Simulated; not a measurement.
# K: a hydrostatic pressure series, part 2 of 4

Aim: relax K at pressures from -3 to 60 GPa within the symmetry of the start, and follow volume, cell shape and gap.

DFT PBEsol, scalar-relativistic, plane waves, PAW. Earlier steps stand in the parts before.

## (5) Relaxing at 3 GPa

The input, input.yaml:

```yaml
crystal:
  lattice:
    - [4.6140322332, 0.0, 0.0]
    - [-2.3070161166, 3.9958691278, 0.0]
    - [0.0, 0.0, 15.0054144036]
  atoms:
    - { symbol: K, position: [0.0, 0.0, 0.0] }
    - { symbol: K, position: [0.3333333333, 0.6666666667, 0.75] }
    - { symbol: K, position: [0.0, 0.0, 0.5] }
    - { symbol: K, position: [0.6666666667, 0.3333333333, 0.25] }
basis:
  ecutwfc: 420
kpoints:
  mp_grid: { grid: [12, 12, 4] }
hamiltonian:
  xc: pbesol
scf:
  occupations: { method: gaussian, width: 0.1 }
output:
  forces: true
  stress: true
  eigenvalues: true
relax:
  adjacent_minimum: "off"
  f_tol: 0.008
  max_steps: 50
  cell: { stress_tol: 0.08, p_target: 3.0 }
```

The run is started by

```sh
dft run input.yaml --threads 1 --pin off --max-ram 2560MiB --backend cpu --events-out ev --progress --plain --runs-dir out
```

The program printed:

```text
Warning: RAYON_NUM_THREADS=1 ignored (pool sized by the plan → 1); use --threads N
Engine: dft, aarch64-unknown-linux-gnu
Pseudopotentials: kind: paw
Pseudopotential: K, paw, valence charge 9, recommended cutoff 420 eV (normal), K.paw
Functional definition: PBEsol
  exchange = pbesol_x
  correlation = pbesol_c
Crystal: 4 atoms, lattice volume = 276.656 Å³
Basis set: ecut = 420 eV, 5445 PW (Γ), exchange–correlation on 64×64×216 points (8 copies of the dense FFT grid, shifted against one another)
Bands: 22, of which v1, the nominal top of the filled ones, is band 18 counted from 1 (17 counted from 0)
Symmetry: 24 space group operations
Space group: P63/mmc (ITA 194), of the structure as read, at distance tolerance 6.5e-5 Å
k-points: 57 of 576
Non-local potential: K, projectors of the file, l = 0: 3, l = 1: 2, l = 2: 2
PAW form: soft (Blöchl's): semilocal exchange-correlation on the pseudo side does not see the compensation charge
PAW frozen core: K, regenerated for the run's functional, and the local potential with it (the file was generated under x = pbe(κ = 0.804, μ = 0.2195149727645171), c = pbe(β = 0.06672455060314922))
PAW one-centre angular grid: K, 110 points (default); XC on 64 Gauss nodes
Initial density: superposition of atomic densities (neutral atoms: chi_scale 0, normalization atom), corrected by the library's trained network
Initial wavefunctions: pseudopotential atomic-orbital guess
Functional: x = pbesol(κ = 0.804, μ = 0.12345679012345678), c = pbesol(β = 0.046)
SCF iter   1: F=—  HF=-6064.121602 eV  |F-HF|=—  |Δ(HF+E_count)|=         —  Δρ=1.13e-3  dr2=1.37e-3  ethr=1.77e-3  ⟨swp⟩=6.3  Hψ=6549  notcnv=0
preconditioner: auto → Kerker (q_TF=auto, 1.942 Å⁻¹)  [metal: Δε(μ)=0.039 eV  Ē_g=1.927 eV  σ=0.100 eV  W_gap=0.21  n_scr=38 (ndim 8)  ℏωp=4.5 eV  f_vac=0.000  D(μ)=2.54/eV (n_scr^D=6)]
SCF iter   2: F=—  HF=-6064.121319 eV  |F-HF|=—  |Δ(HF+E_count)|=   2.82e-4  Δρ=5.66e-4  dr2=3.11e-4  ethr=3.80e-6  ⟨swp⟩=2.4  Hψ=2695  notcnv=0
SCF iter   3: F=—  HF=-6064.121302 eV  |F-HF|=—  |Δ(HF+E_count)|=   1.78e-5  Δρ=6.05e-5  dr2=1.10e-5  ethr=8.63e-7  ⟨swp⟩=2.6  Hψ=2077  notcnv=0
SCF iter   4: F=—  HF=-6064.121492 eV  |F-HF|=—  |Δ(HF+E_count)|=   1.90e-4  Δρ=1.66e-5  dr2=2.54e-6  ethr=3.06e-8  ⟨swp⟩=1.8  Hψ=1326  notcnv=0
SCF iter   5: F=—  HF=-6064.121492 eV  |F-HF|=—  |Δ(HF+E_count)|=  5.80e-10  Δρ=6.02e-6  dr2=2.07e-7  ethr=7.06e-9  ⟨swp⟩=2.0  Hψ=1546  notcnv=0
SCF iter   6: F=-6064.121492 eV  HF=-6064.121492 eV  |F-HF|=5.48e-9  |Δ(HF+E_count)|=   2.80e-8  Δρ=1.66e-6  dr2=2.69e-8  ethr=2.78e-10  ⟨swp⟩=6.2  Hψ=5191  notcnv=0
SCF 1 converged in 6 iterations: F = -6064.121492 eV  dr2 = 2.69e-8
relax step   1: F+E_penalty+E_count = -6064.12149203 eV  Δ(F+E_penalty+E_count) = +0.000e0 eV  max|allowed force component| = 2.241e-18 eV/Å  Δτ_max = 0.0000 Å  P = +0.107 GPa  Ω = 276.656 Å³  (6 SCF iters, dr2 threshold 1.00e-7 eV, accepted)
[... 12 lines left out ...]
relax step   2: F+E_penalty+E_count = -6064.06348994 eV  Δ(F+E_penalty+E_count) = +5.800e-2 eV  max|allowed force component| = 1.952e-18 eV/Å  Δτ_max = 0.0000 Å  P = +0.618 GPa  Ω = 249.537 Å³  energy of the carried Pulay correction = +3.586e-5 eV  (5 SCF iters, dr2 threshold 4.00e-7 eV, accepted)
[... 10 lines left out ...]
relax step   3: F+E_penalty+E_count = -6063.80829508 eV  Δ(F+E_penalty+E_count) = +2.552e-1 eV  max|allowed force component| = 4.156e-19 eV/Å  Δτ_max = 0.0000 Å  P = +1.798 GPa  Ω = 213.803 Å³  energy of the carried Pulay correction = +8.919e-5 eV  (5 SCF iters, dr2 threshold 4.00e-7 eV, accepted)
[... 10 lines left out ...]
relax step   4: F+E_penalty+E_count = -6063.38032307 eV  Δ(F+E_penalty+E_count) = +4.280e-1 eV  max|allowed force component| = 5.060e-19 eV/Å  Δτ_max = 0.0000 Å  P = +3.408 GPa  Ω = 186.717 Å³  energy of the carried Pulay correction = +1.351e-4 eV  (5 SCF iters, dr2 threshold 4.00e-7 eV, accepted)
[... 9 lines left out ...]
relax step   5: F+E_penalty+E_count = -6063.50321096 eV  Δ(F+E_penalty+E_count) = -1.229e-1 eV  max|allowed force component| = 3.614e-19 eV/Å  Δτ_max = 0.0000 Å  P = +2.960 GPa  Ω = 192.910 Å³  energy of the carried Pulay correction = +1.241e-4 eV  (4 SCF iters, dr2 threshold 4.00e-7 eV, accepted)
[... 10 lines left out ...]
relax step   6: F+E_penalty+E_count = -6063.50309842 eV  Δ(F+E_penalty+E_count) = +1.125e-4 eV  max|allowed force component| = 3.614e-19 eV/Å  Δτ_max = 0.0000 Å  P = +2.960 GPa  Ω = 192.910 Å³  stress off target by 3.98e-2 GPa  SCF on the basis re-selected at this cell (its energy is not comparable with the rows above)  (5 SCF iters)
basis re-selected at this cell: Δ(F+E_penalty+E_count) = +1.125e-4 eV, ΔP = +0.000 GPa vs the last step (what re-selecting the basis moved, of the pressure what is left beyond the Pulay correction that the steps carried, after the strain that the cell walked since its last selection, with what the two solves' SCF thresholds leave and, on support functions, any second-order correction that the steps lacked; it is no measure of the basis error at this ecutwfc). The dense FFT grid was sized anew with the basis: this SCF ran on 30×30×90 points, the steps before it on 32×32×108, so part of this shift can come from that change (see relax.cell in the input reference). This SCF's stress stands 3.98e-2 GPa from its target on what of the cell is left free (relax.cell.stress_tol is 8.00e-2 GPa) and its largest allowed force component is 3.61e-19 eV/Å (relax.f_tol is 8.00e-3 eV/Å): within both
SCF converged after 5 iterations
Free energy (F): -6063.503098 eV
Harris-Foulkes:  -6063.503098 eV  (|F-HF|=2.55e-11)
Internal energy: -6063.491729 eV  (E = F + TS)
E sigma→0 (E₀):  -6063.497414 eV
Entropy (-TS):   -0.011369 eV (-2.842 meV/atom)
Fermi energy:    3.855331 eV
--- Per-component energies (eV) ---
  E_band       = -490.117851
  E_kinetic    = 1012.544389
  E_local      = -2617.115331  (includes V_loc(G=0)·N_el)
  E_nonlocal   = 56.813592
  E_hartree    = 913.240103
  E_xc         = -530.596630
  E_vxc        = -650.377364  (∫ρ·V_xc dr)
  E_paw        = -3047.846808  (= ΣΔE_a)
  E_vpaw       = -118.463178  (= ΣTr[D̂ρ^β])
  E_aug_tail   = -0.000012  (compensation charges beyond the density's cutoff)
  E_ewald      = -1850.962574
  E_core_change = 0.431541  (= ΣΔE_core)
  E_smearing   = -0.011369  (= −TS)
  E_closure    = 0.000000  (closes the sum)
  Σ components = -6063.503098   (vs F -6063.503098, Δ=0.00e0)
--- Forces (eV/Å), atoms counted from 1 ---
  atom   1  K     -0.00000000    -0.00000000     0.00000000
  atom   2  K      0.00000000    -0.00000000     0.00000000
  atom   3  K      0.00000000     0.00000000     0.00000000
  atom   4  K     -0.00000000     0.00000000    -0.00000000
  max |Σ_I F_I| component: 2.89e-19 eV/Å
--- Stress (GPa, compression-positive) ---
        2.960532      -0.000000      -0.000000
       -0.000000       2.960532      -0.000000
       -0.000000      -0.000000       2.960195
  P = ⅓ Tr σ = 2.9604 GPa (29.604 kbar)
--- Band table (eV; the first three rows and the last of 57) ---
  k-point 0: bands = ["-28.0134", "-27.9999", "-27.9998", "-27.9863", "-11.7334", "-11.5952", "-11.5952", "-11.4876", "-11.4876", "-11.4697", "-11.4697", "-11.4695", "-11.4695", "-11.4515", "-11.4515", "-11.4504", "1.0369", "2.0466", "2.0468", "4.0975", "4.7101", "6.8146"]
  k-point 1: bands = ["-28.0123", "-28.0050", "-27.9947", "-27.9874", "-11.7231", "-11.6488", "-11.5406", "-11.4862", "-11.4862", "-11.4765", "-11.4765", "-11.4627", "-11.4627", "-11.4617", "-11.4529", "-11.4529", "1.1041", "1.6219", "2.5557", "3.7040", "5.0977", "6.2529"]
  k-point 2: bands = ["-28.0094", "-28.0094", "-27.9903", "-27.9903", "-11.6935", "-11.6935", "-11.4936", "-11.4936", "-11.4823", "-11.4823", "-11.4823", "-11.4823", "-11.4568", "-11.4568", "-11.4568", "-11.4568", "1.3025", "1.3025", "3.1219", "3.1219", "5.6721", "5.6721"]
  k-point 56: bands = ["-27.9806", "-27.9806", "-27.9805", "-27.9805", "-11.6639", "-11.6639", "-11.6502", "-11.6502", "-11.6150", "-11.6150", "-11.6024", "-11.6024", "-11.5206", "-11.5206", "-11.5175", "-11.5175", "4.7844", "4.7844", "4.9607", "4.9607", "5.0629", "5.0629"]
--- Relaxed structure (5 steps of the walk, 5 accepted, 1 SCFs on fresh bases) ---
  F+E_penalty+E_count = -6063.50309842 eV   max|allowed force component| = 3.614e-19 eV/Å   (the final SCF, on the basis selected at the relaxed cell)
  cell:  # Å, volume = 192.9097 Å³
    - [4.0928645161365855, 1.6696106204886958e-34, 0.0]
    - [-2.0464322580682928, 3.544524645222187, -1.6767399505756024e-17]
    - [0.0, -6.296547009088884e-17, 13.297462298986172]
  atoms:
    - { symbol: K, position: [1.4907751882400998e-34, 3.0970995619723837e-35, 2.5247036003658812e-36] }
    - { symbol: K, position: [0.3333333333333333, 0.6666666666666667, 0.75] }
    - { symbol: K, position: [0.0, 0.0, 0.49999999999999994] }
    - { symbol: K, position: [0.6666666666666667, 0.33333333333333326, 0.24999999999999997] }
```

Run time: 71 s. Hardware: 1 thread of Arm Neoverse V2, shared host; peak memory 0.59 GiB.

Step by step:

```
step  energy from step 1 (eV/cell)  largest force component (eV/Å)  pressure (GPa)  volume (Å³)
   1                        0.0000                          0.0000            0.11       276.66
   2                        0.0580                          0.0000            0.62       249.54
   3                        0.3132                          0.0000            1.80       213.80
   4                        0.7412                          0.0000            3.41       186.72
   5                        0.6183                          0.0000            2.96       192.91
   6                        0.6184                          0.0000            2.96       192.91
```

Step 1 is the start. Step 6 repeats the geometry before it on a plane-wave basis chosen anew for that cell, so its energy need not be comparable with the rows above.

«Before» is this run's own start.

|  | before | after | change |
| --- | --- | --- | --- |
| a (Å) | 4.614 | 4.093 | -11.3 % |
| b (Å) | 4.614 | 4.093 | -11.3 % |
| c (Å) | 15.005 | 13.297 | -11.4 % |
| volume (Å³/atom) | 69.16 | 48.23 | -30.3 % |
| shortest distance (Å) | 4.601 | 4.079 | -11.4 % |
| space group (0.01 Å) | P6_3/mmc | P6_3/mmc | same |

The run keeps the 24 symmetry operations of the start, so it could not have lowered the symmetry.

## (6) Changed: occupations.method tetrahedron, width left out

The input, input.yaml:

```yaml
crystal:
  lattice:
    - [4.0928645161, 0.0, 0.0]
    - [-2.0464322581, 3.5445246452, 0.0]
    - [0.0, 0.0, 13.297462299]
  atoms:
    - { symbol: K, position: [0.0, 0.0, 0.0] }
    - { symbol: K, position: [0.3333333333, 0.6666666667, 0.75] }
    - { symbol: K, position: [0.0, 0.0, 0.5] }
    - { symbol: K, position: [0.6666666667, 0.3333333333, 0.25] }
basis:
  ecutwfc: 420
kpoints:
  mp_grid: { grid: [12, 12, 4] }
hamiltonian:
  xc: pbesol
scf:
  occupations: { method: tetrahedron }
output:
  forces: true
  eigenvalues: true
  stress: true
```

The run is started by

```sh
dft run input.yaml --threads 1 --pin off --max-ram 2560MiB --backend cpu --events-out ev --progress --plain --runs-dir out
```

The program printed, cut to the lines that bear on the results:

```text
Warning: output.forces, output.stress, relax.cell or npt_langevin: where a Kohn–Sham band that disperses or a degenerate level is filled in part under the method tetrahedron, the forces or the stress that this run publishes need not agree with its energy (scf.occupations.method in the [...]
Warning: RAYON_NUM_THREADS=1 ignored (pool sized by the plan → 1); use --threads N
[...]
[... 3 set-up lines as earlier in the session ...]
[...]
Crystal: 4 atoms, lattice volume = 192.910 Å³
[...]
E sigma→0 (E₀):  -6063.493739 eV
Entropy (-TS):   -0.000550 eV (-0.138 meV/atom)
Fermi energy:    3.869826 eV
[...]
--- Forces (eV/Å), atoms counted from 1 ---
  atom   1  K     -0.00000000    -0.00000000     0.00000000
  atom   2  K     -0.00000000    -0.00000000    -0.00000000
  atom   3  K      0.00000000    -0.00000000     0.00000000
  atom   4  K      0.00000000     0.00000000     0.00000000
[...]
--- Stress (GPa, compression-positive) ---
        2.955383       0.000000       0.000000
        0.000000       2.955383       0.000000
        0.000000       0.000000       2.959928
  P = ⅓ Tr σ = 2.9569 GPa (29.569 kbar)
--- Band table (eV; the first three rows and the last of 57) ---
[... band rows left out ...]
[...]
```

Wall time 6.8 s (1 thread of Arm Neoverse V2, shared host); peak memory 0.47 GiB.

| run | ending | energy change | pressure (GPa) | gap (eV) | force (eV/Å) | cycles | time |
| --- | --- | --- | --- | --- | --- | --- | --- |
| step 5 | converged | 0 | 3.0 | 0.00 | 0.00 | - | 71 s |
| variant | converged | +0.9 meV/atom (σ→0) | 3.0 | 0.00 | 0.00 | 6 | 6.8 s |

Changing the smearing moves the energy by +0.9 meV/atom (σ→0 values).

## (7) Target pressure 8 GPa

Changes to input.yaml since step 5:

```diff
@@ -2,5 +2,5 @@
   lattice:
-    - [4.6140322332, 0.0, 0.0]
-    - [-2.3070161166, 3.9958691278, 0.0]
-    - [0.0, 0.0, 15.0054144036]
+    - [3.9851638534, 0.0, 0.0]
+    - [-1.9925819267, 3.4512531353, 0.0]
+    - [0.0, 0.0, 12.9475495431]
   atoms:
@@ -26,2 +26,2 @@
   max_steps: 50
-  cell: { stress_tol: 0.08, p_target: 3.0 }
+  cell: { stress_tol: 0.08, p_target: 8.0 }
```

The run is started by

```sh
dft run input.yaml --threads 1 --pin off --max-ram 2560MiB --backend cpu --events-out ev --progress --plain --runs-dir out
```

The program printed:

```text
Warning: RAYON_NUM_THREADS=1 ignored (pool sized by the plan → 1); use --threads N
[... 6 set-up lines as earlier in the session ...]
Crystal: 4 atoms, lattice volume = 178.078 Å³
Basis set: ecut = 420 eV, 3523 PW (Γ), exchange–correlation on 54×54×180 points (8 copies of the dense FFT grid, shifted against one another)
Bands: 22, of which v1, the nominal top of the filled ones, is band 18 counted from 1 (17 counted from 0)
[... 1 set-up line as earlier in the session ...]
Space group: P63/mmc (ITA 194), of the structure as read, at distance tolerance 5.6e-5 Å
k-points: 57 of 576
[... 7 set-up lines as earlier in the session ...]
SCF iter   1: F=—  HF=-6063.180807 eV  |F-HF|=—  |Δ(HF+E_count)|=         —  Δρ=1.88e-3  dr2=5.18e-3  ethr=1.77e-3  ⟨swp⟩=5.8  Hψ=5969  notcnv=0
preconditioner: auto → Kerker (q_TF=auto, 2.090 Å⁻¹)  [metal: Δε(μ)=0.042 eV  Ē_g=2.183 eV  σ=0.100 eV  W_gap=0.23  n_scr=38 (ndim 8)  ℏωp=5.6 eV  f_vac=0.000  D(μ)=2.33/eV (n_scr^D=6)]
SCF iter   2: F=—  HF=-6063.177713 eV  |F-HF|=—  |Δ(HF+E_count)|=   3.09e-3  Δρ=9.41e-4  dr2=1.46e-3  ethr=1.44e-5  ⟨swp⟩=2.2  Hψ=2580  notcnv=0
SCF iter   3: F=—  HF=-6063.177370 eV  |F-HF|=—  |Δ(HF+E_count)|=   3.43e-4  Δρ=2.25e-4  dr2=1.74e-4  ethr=4.04e-6  ⟨swp⟩=2.0  Hψ=2220  notcnv=0
SCF iter   4: F=—  HF=-6063.177384 eV  |F-HF|=—  |Δ(HF+E_count)|=   1.44e-5  Δρ=7.94e-5  dr2=1.61e-5  ethr=4.83e-7  ⟨swp⟩=2.1  Hψ=2218  notcnv=0
SCF iter   5: F=—  HF=-6063.177380 eV  |F-HF|=—  |Δ(HF+E_count)|=   4.52e-6  Δρ=1.69e-5  dr2=9.64e-7  ethr=4.47e-8  ⟨swp⟩=1.7  Hψ=1309  notcnv=0
SCF iter   6: F=-6063.177379 eV  HF=-6063.177379 eV  |F-HF|=1.19e-8  |Δ(HF+E_count)|=   3.83e-8  Δρ=3.65e-6  dr2=2.76e-8  ethr=2.78e-10  ⟨swp⟩=4.3  Hψ=5593  notcnv=0
SCF 1 converged in 6 iterations: F = -6063.177379 eV  dr2 = 2.76e-8
relax step   1: F+E_penalty+E_count = -6063.17737948 eV  Δ(F+E_penalty+E_count) = +0.000e0 eV  max|allowed force component| = 5.060e-19 eV/Å  Δτ_max = 0.0000 Å  P = +4.136 GPa  Ω = 178.078 Å³  (6 SCF iters, dr2 threshold 1.00e-7 eV, accepted)
[... 12 lines left out ...]
relax step   2: F+E_penalty+E_count = -6062.52691941 eV  Δ(F+E_penalty+E_count) = +6.505e-1 eV  max|allowed force component| = 1.012e-18 eV/Å  Δτ_max = 0.0000 Å  P = +6.439 GPa  Ω = 158.053 Å³  energy of the carried Pulay correction = +1.114e-4 eV  (5 SCF iters, dr2 threshold 4.00e-7 eV, accepted)
[... 10 lines left out ...]
relax step   3: F+E_penalty+E_count = -6062.01774461 eV  Δ(F+E_penalty+E_count) = +5.092e-1 eV  max|allowed force component| = 5.782e-18 eV/Å  Δτ_max = 0.0000 Å  P = +8.233 GPa  Ω = 146.876 Å³  energy of the carried Pulay correction = +1.796e-4 eV  (5 SCF iters, dr2 threshold 4.00e-7 eV, accepted)
[... 8 lines left out ...]
relax step   4: F+E_penalty+E_count = -6062.08991384 eV  Δ(F+E_penalty+E_count) = -7.217e-2 eV  max|allowed force component| = 2.024e-18 eV/Å  Δτ_max = 0.0000 Å  P = +7.979 GPa  Ω = 148.302 Å³  energy of the carried Pulay correction = +1.706e-4 eV  (4 SCF iters, dr2 threshold 1.41e-7 eV, accepted)
[... 9 lines left out ...]
relax step   5: F+E_penalty+E_count = -6062.08975336 eV  Δ(F+E_penalty+E_count) = +1.605e-4 eV  max|allowed force component| = 3.469e-18 eV/Å  Δτ_max = 0.0000 Å  P = +7.979 GPa  Ω = 148.302 Å³  stress off target by 2.59e-2 GPa  SCF on the basis re-selected at this cell (its energy is not comparable with the rows above)  (5 SCF iters)
basis re-selected at this cell: Δ(F+E_penalty+E_count) = +1.605e-4 eV, ΔP = -0.000 GPa vs the last step (what re-selecting the basis moved, of the pressure what is left beyond the Pulay correction that the steps carried, after the strain that the cell walked since its last selection, with what the two solves' SCF thresholds leave and, on support functions, any second-order correction that the steps lacked; it is no measure of the basis error at this ecutwfc). This SCF's stress stands 2.59e-2 GPa from its target on what of the cell is left free (relax.cell.stress_tol is 8.00e-2 GPa) and its largest allowed force component is 3.47e-18 eV/Å (relax.f_tol is 8.00e-3 eV/Å): within both
SCF converged after 5 iterations
Free energy (F): -6062.089753 eV
Harris-Foulkes:  -6062.089753 eV  (|F-HF|=1.82e-12)
Internal energy: -6062.075403 eV  (E = F + TS)
E sigma→0 (E₀):  -6062.082578 eV
Entropy (-TS):   -0.014351 eV (-3.588 meV/atom)
Fermi energy:    5.752533 eV
--- Per-component energies (eV) ---
  E_band       = -425.825506
  E_kinetic    = 1017.401952
  E_local      = -2344.170390  (includes V_loc(G=0)·N_el)
  E_nonlocal   = 58.525502
  E_hartree    = 807.648345
  E_xc         = -532.871340
  E_vxc        = -653.512095  (∫ρ·V_xc dr)
  E_paw        = -3048.508436  (= ΣΔE_a)
  E_vpaw       = -119.367172  (= ΣTr[D̂ρ^β])
  E_aug_tail   = -0.000012  (compensation charges beyond the density's cutoff)
  E_ewald      = -2020.532564
  E_core_change = 0.431541  (= ΣΔE_core)
  E_smearing   = -0.014351  (= −TS)
  E_closure    = 0.000000  (closes the sum)
  Σ components = -6062.089753   (vs F -6062.089753, Δ=0.00e0)
--- Forces (eV/Å), atoms counted from 1 ---
  atom   1  K     -0.00000000     0.00000000     0.00000000
  atom   2  K     -0.00000000     0.00000000     0.00000000
  atom   3  K      0.00000000    -0.00000000     0.00000000
  atom   4  K      0.00000000    -0.00000000     0.00000000
  max |Σ_I F_I| component: 2.89e-19 eV/Å
--- Stress (GPa, compression-positive) ---
        7.981263       0.000000       0.000000
        0.000000       7.981263       0.000000
        0.000000       0.000000       7.974074
  P = ⅓ Tr σ = 7.9789 GPa (79.789 kbar)
--- Band table (eV; the first three rows and the last of 57) ---
  k-point 0: bands = ["-26.2581", "-26.2192", "-26.2183", "-26.1789", "-10.1600", "-9.8652", "-9.8640", "-9.6222", "-9.6222", "-9.5857", "-9.5857", "-9.5849", "-9.5849", "-9.5479", "-9.5479", "-9.5450", "2.5184", "3.7824", "3.7825", "5.8123", "7.0117", "8.7102"]
  k-point 1: bands = ["-26.2551", "-26.2338", "-26.2035", "-26.1819", "-10.1383", "-9.9802", "-9.7455", "-9.6194", "-9.6194", "-9.5994", "-9.5994", "-9.5710", "-9.5710", "-9.5703", "-9.5508", "-9.5508", "2.6058", "3.2638", "4.3755", "5.5399", "7.2408", "8.1897"]
  k-point 2: bands = ["-26.2466", "-26.2466", "-26.1906", "-26.1906", "-10.0757", "-10.0757", "-9.6414", "-9.6414", "-9.6114", "-9.6114", "-9.6114", "-9.6114", "-9.5589", "-9.5589", "-9.5589", "-9.5589", "2.8611", "2.8611", "4.9893", "4.9893", "7.6863", "7.6863"]
  k-point 56: bands = ["-26.1625", "-26.1625", "-26.1617", "-26.1617", "-10.0084", "-10.0084", "-9.9777", "-9.9777", "-9.9020", "-9.9020", "-9.8729", "-9.8729", "-9.6934", "-9.6934", "-9.6856", "-9.6856", "6.6927", "6.6927", "6.8646", "6.8646", "7.0783", "7.0783"]
--- Relaxed structure (4 steps of the walk, 4 accepted, 1 SCFs on fresh bases) ---
  F+E_penalty+E_count = -6062.08975336 eV   max|allowed force component| = 3.469e-18 eV/Å   (the final SCF, on the basis selected at the relaxed cell)
  cell:  # Å, volume = 148.3024 Å³
    - [3.7500784468610706, 0.0, 0.0]
    - [-1.8750392234305353, 3.2476632011661795, 0.0]
    - [0.0, 0.0, 12.176903576999626]
  atoms:
    - { symbol: K, position: [-2.972838172512129e-35, 5.2316050202132e-36, -7.436219775861815e-36] }
    - { symbol: K, position: [0.33333333333333326, 0.6666666666666666, 0.75] }
    - { symbol: K, position: [-3.001902644846647e-35, 4.6503155735228446e-36, 0.4999999999999999] }
    - { symbol: K, position: [0.6666666666666666, 0.33333333333333326, 0.24999999999999994] }
```

Run time: 41 s. Hardware: 1 thread of Arm Neoverse V2, shared host; peak memory 0.47 GiB.

The steps of the relaxation:

| step | E - E(step 1) (eV/cell) | largest force component (eV/Å) | pressure (GPa) | volume (Å³) |
| --- | --- | --- | --- | --- |
| 1 | 0.0000 | 0.0000 | 4.14 | 178.08 |
| 2 | 0.6505 | 0.0000 | 6.44 | 158.05 |
| 3 | 1.1596 | 0.0000 | 8.23 | 146.88 |
| 4 | 1.0875 | 0.0000 | 7.98 | 148.30 |
| 5 | 1.0876 | 0.0000 | 7.98 | 148.30 |

Step 1 is the start. Step 5 repeats the geometry before it on a plane-wave basis chosen anew for that cell, so its energy need not be comparable with the rows above.

«Before» is this run's own start.

|  | before | after | change |
| --- | --- | --- | --- |
| a (Å) | 3.985 | 3.750 | -5.9 % |
| b (Å) | 3.985 | 3.750 | -5.9 % |
| c (Å) | 12.948 | 12.177 | -6.0 % |
| volume (Å³/atom) | 44.52 | 37.08 | -16.7 % |
| shortest distance (Å) | 3.971 | 3.736 | -5.9 % |
| space group (0.01 Å) | P6_3/mmc | P6_3/mmc | same |

Forces and stress were held to the start's 24 operations: a distortion of lower symmetry was not tested.

(Part 2 of 4 ends here.)
